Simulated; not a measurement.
# NH₂Br (triplet): correlated methods under varied settings at distance Br1–H2 along a hydrogen transfer = 1.731 Å

What do other methods and options give for NH₂Br (triplet) at this geometry, and how long do they take?

Computed with an electronic-structure code, Gaussian basis. Level: the settings change from run to run.

8 further runs of the same task are left out: 1 for a mislabelled method, 7 that didn't finish.

### Step 1. The system

The geometry derives from fragments relaxed apart (PBE0/def2-TZVP) and kept rigid, so it is no stationary point. A hydrogen atom is moved between rigid fragments. No spin-orbit coupling is included. 

4 atoms, charge 0, spin multiplicity 3.

Atoms are counted from 1 here; the program's logs count them from 0.

Bond lengths: Br1–H2 1.731 Å, N3–H4 1.040 Å.

As a file:

```
Br   -2.0920    0.2511    0.0000
H    -0.3610    0.2511    0.0000
N     1.0920    0.2511    0.0000
H     1.3611   -0.7532    0.0000
```

### Step 2. CCSD(T) on UHF/cc-pVDZ

in.yaml reads:

```yaml
crystal:
  periodic: [false, false, false]
  atoms:
    - {symbol: Br, position_ang: [-2.092020, 0.251057, 0.000000]}
    - {symbol: H, position_ang: [-0.361020, 0.251057, 0.000000]}
    - {symbol: N, position_ang: [1.091980, 0.251057, 0.000000]}
    - {symbol: H, position_ang: [1.361061, -0.753170, 0.000000]}
basis:
  gaussian: {orbitals: cc-pVDZ}
magnetization: {spin_polarized: true, initial_magnetization: 2}
correlation: {method: ccsd_t, electrons: outside_noble_gas}
accuracy: high
```

Launch:

```console
dft run in.yaml --threads 1 --pin off --events-out ev --progress --plain --max-ram 2393MiB
```

Output (excerpt; [...] marks lines left out):

```text
Functional definition: HF
  name "HF"
  cite "Fock, Z. Phys. 61, 126 (1930) doi:10.1007/BF01340294"
  parent pbe
[...]
976 factors; integrals over basis functions are off by at most 4.6e-9 eV
[...]
mean field -71508.90623805 eV, -2627.9038337709 hartree, gradient 5.2e-8 eV, S^2 2.067535; 3 other end points of the search recorded, 0 dependent functions left out
determinant -71508.90623805 eV, -2627.9038337709 hartree, with singles and doubles -71516.44118116 eV, -2628.1807378229 hartree
determinant -71506.80614257 eV, -2627.8266566853 hartree, with singles and doubles -71514.63373484 eV, -2628.1143153955 hartree
determinant -71506.79863057 eV, -2627.8263806244 hartree, with singles and doubles -71514.62396605 eV, -2628.1139563994 hartree
determinant -71505.53574098 eV, -2627.7799702882 hartree, with singles and doubles -71513.23249123 eV, -2628.0628206427 hartree
15 core orbitals not correlated: weight in the atoms' cores, before any rotation towards them, 1.000 or more for the frozen orbitals, at most 0.000 for the correlated occupied ones
reference -71508.90623805 eV, -2627.9038337709 hartree; 8, 6 occupied and 28, 30 virtual orbitals, 976 factors
second order -6.55671566 eV of doubles, -0.00000000 eV of singles
cycle   1  -7.53571175 eV  change   -7.7e-4 eV  update   2.2e-3
[...]
cycle  24  -7.53829420 eV  change   5.7e-10 eV  update   1.5e-9
perturbative correction -0.15359576 eV, -0.0056445403 hartree
Total energy: -71516.59812801 eV, -2628.1865055132 hartree
```

It took 8 s on 1 thread of Arm Neoverse V1, shared host.

From the report: ⟨S²⟩ of the determinant 2.068 (pure triplet: 2.00); correlation -7.6919 eV; T1 0.019; largest double amplitude 0.08.

### Step 3. NEVPT2(2,6)/cc-pVDZ

in.yaml: that of step 2 with these lines changed.

```diff
@@ -9,4 +9,3 @@
   gaussian: {orbitals: cc-pVDZ}
-magnetization: {spin_polarized: true, initial_magnetization: 2}
-correlation: {method: ccsd_t, electrons: outside_noble_gas}
-accuracy: high
+magnetization: {spin_polarized: false, initial_magnetization: 2}
+correlation: {method: sc_nevpt2, electrons: valence, active_space: {window: {electrons: 2, orbitals: 6}, states: [{multiplicity: 3, weights: [1, 1]}]}}
```

Same command.

Output (excerpt; [...] marks lines left out):

```text
Functional definition: HF
  name "HF"
  cite "Fock, Z. Phys. 61, 126 (1930) doi:10.1007/BF01340294"
  parent pbe
[...]
947 factors; integrals over basis functions are off by at most 2.3e-7 eV
[...]
mean field -71508.59108932 eV, -2627.8922522685 hartree, gradient 1.6e-6 eV, S^2 2.000000; 0 other end points of the search recorded, 0 dependent functions left out
reference -71508.59108932 eV, -2627.8922522685 hartree; 23, 21 occupied and 28, 30 virtual orbitals, 947 factors
state -71508.40803927 eV, -2627.8855253033 hartree
state -71498.99195331 eV, -2627.5394905269 hartree
state -71508.40803927 eV, -2627.8855253033 hartree; corrected -71515.52196589 eV, -2628.1469572848 hartree
state -71498.99195331 eV, -2627.5394905269 hartree; corrected -71506.06815006 eV, -2627.7995359610 hartree
Total energy: -71510.79505798 eV, -2627.9732466229 hartree
```

Wall time 9.5 s (1 thread of Arm Neoverse V1, shared host).

From the report: 16 determinants; active occupations (of the averaged states) 1.00, 0.50, 0.50, 0.00, 0.00, 0.00.

### Step 4. BCCD/cc-pVDZ

in.yaml reads:

```yaml
crystal:
  periodic: [false, false, false]
  atoms:
    - {symbol: Br, position_ang: [-2.092020, 0.251057, 0.000000]}
    - {symbol: H, position_ang: [-0.361020, 0.251057, 0.000000]}
    - {symbol: N, position_ang: [1.091980, 0.251057, 0.000000]}
    - {symbol: H, position_ang: [1.361061, -0.753170, 0.000000]}
basis:
  gaussian: {orbitals: cc-pVDZ}
magnetization: {spin_polarized: true, initial_magnetization: 2}
hamiltonian: {xc: {name: PBE}}
correlation: {method: bccd, electrons: outside_noble_gas}
output: {forces: true}
```

Launched as before.

Output (excerpt; [...] marks lines left out):

```text
Functional definition: PBE
  name "PBE"
  cite "Perdew, Burke & Ernzerhof, Phys. Rev. Lett. 77, 3865 (1996) doi:10.1103/PhysRevLett.77.3865"
  parent pbe
[...]
543 factors; integrals over basis functions are off by at most 1.5e-3 eV
[...]
mean field -71552.18776529 eV, -2629.4944005596 hartree, gradient 5.9e-6 eV, S^2 2.007771; 9 other end points of the search recorded, 0 dependent functions left out
15 core orbitals not correlated: weight in the atoms' cores, before any rotation towards them, 1.000 or more for the frozen orbitals, at most 0.000 for the correlated occupied ones
reference -71508.02608635 eV, -2627.8714887923 hartree; 8, 6 occupied and 28, 30 virtual orbitals, 543 factors
second order -7.20349115 eV of doubles, -0.42404251 eV of singles
cycle   1  -7.96431557 eV  change   -3.3e-1 eV  update   7.1e-2
[...]
cycle  20  -8.22477747 eV  change    9.1e-9 eV  update   1.7e-7
[...]
Total energy: -71516.25086382 eV, -2628.1737437896 hartree
Atom 0 at    -2.092020     0.251057     0.000000 Å, force     2.113309    -0.127523     0.000000 eV/Å
Atom 1 at    -0.361020     0.251057     0.000000 Å, force    -1.433280     0.270015    -0.000000 eV/Å
Atom 2 at     1.091980     0.251057     0.000000 Å, force    -0.779802     0.280791     0.000000 eV/Å
Atom 3 at     1.361061    -0.753170     0.000000 Å, force     0.099774    -0.423283    -0.000000 eV/Å
Dipole moment:     0.563541    -0.300969    -0.000000 e Å
```

Run time: 15 s. Hardware: 1 thread of Arm Neoverse V1, shared host.

From the report: ⟨S²⟩ of the determinant 2.008 (pure triplet: 2.00); correlation -8.2248 eV; largest double amplitude 0.08.

### Step 5. CCSDT on ROHF/cc-pVDZ

in.yaml: that of step 4 with these lines changed.

```diff
@@ -9,5 +9,5 @@
   gaussian: {orbitals: cc-pVDZ}
-magnetization: {spin_polarized: true, initial_magnetization: 2}
-hamiltonian: {xc: {name: PBE}}
-correlation: {method: bccd, electrons: outside_noble_gas}
-output: {forces: true}
+magnetization: {spin_polarized: false, initial_magnetization: 2}
+correlation: {method: ccsdt, electrons: outside_noble_gas}
+accuracy: high
+scf: {lower_state_search: light}
```

The command is unchanged.

Output (excerpt; [...] marks lines left out):

```text
Functional definition: HF
  name "HF"
  cite "Fock, Z. Phys. 61, 126 (1930) doi:10.1007/BF01340294"
  parent pbe
[...]
976 factors; integrals over basis functions are off by at most 4.6e-9 eV
[...]
mean field -71508.59108937 eV, -2627.8922522705 hartree, gradient 2.1e-8 eV, S^2 2.000000; 2 other end points of the search recorded, 0 dependent functions left out
determinant -71508.59108937 eV, -2627.8922522705 hartree, with singles and doubles -71516.42401467 eV, -2628.1801069659 hartree
determinant -71506.57733984 eV, -2627.8182483402 hartree, with singles and doubles -71514.62946236 eV, -2628.1141583848 hartree
determinant -71506.57033231 eV, -2627.8179908180 hartree, with singles and doubles -71514.61839903 eV, -2628.1137518148 hartree
15 core orbitals not correlated: weight in the atoms' cores, before any rotation towards them, 1.000 or more for the frozen orbitals, at most 0.000 for the correlated occupied ones
reference -71508.59108937 eV, -2627.8922522705 hartree; 8, 6 occupied and 28, 30 virtual orbitals, 976 factors
second order -6.70964604 eV of doubles, -0.14063858 eV of singles
cycle   1  -7.50933117 eV  change   -6.5e-1 eV  update   7.7e-2
[...]
cycle  37  -8.03009447 eV  change  -9.1e-11 eV  update   1.6e-9
Total energy: -71516.62118384 eV, -2628.1873527992 hartree
```

It took 34 s on 1 thread of Arm Neoverse V1, shared host; peak memory 0.34 GiB.

From the report: correlation -8.0301 eV; T1 0.041; largest double amplitude 0.10.

### Step 6. The runs in one table

Where basis and cores are those of an earlier UCCSDT(Q)/cc-pVDZ run (-71516.6382 eV), and the state is the same kind, the miss against it is given.

```csv
level,correlated,functions,energy (eV),from UCCSDT(Q) (meV),time
CCSD(T) on UHF/cc-pVDZ,outside noble gas,51,-71516.5981,40.1,8 s
"NEVPT2(2,6)/cc-pVDZ (mean of several states)",valence,51,-71510.7951,,9.5 s
BCCD/cc-pVDZ (on PBE orbitals),outside noble gas,51,-71516.2509,387.3,15 s
CCSDT on ROHF/cc-pVDZ,outside noble gas,51,-71516.6212,17.0,34 s
```

### Step 7. What came out

| quantity | value |
| --- | --- |
| runs | 4 |
| quickest | CCSD(T) on UHF/cc-pVDZ, 8 s |
| slowest | CCSDT on ROHF/cc-pVDZ, 34 s |

What this shows: Total energies in different bases, with other cores or another treatment of relativity can't be set against each other. CCSDT on ROHF/cc-pVDZ took 4 times as long as CCSD(T) on UHF/cc-pVDZ; the jobs differ in more than the method. Among the correlated runs with a miss given, it spans +17 to +387 meV. Cores frozen from Kohn-Sham orbitals shift the total energy.
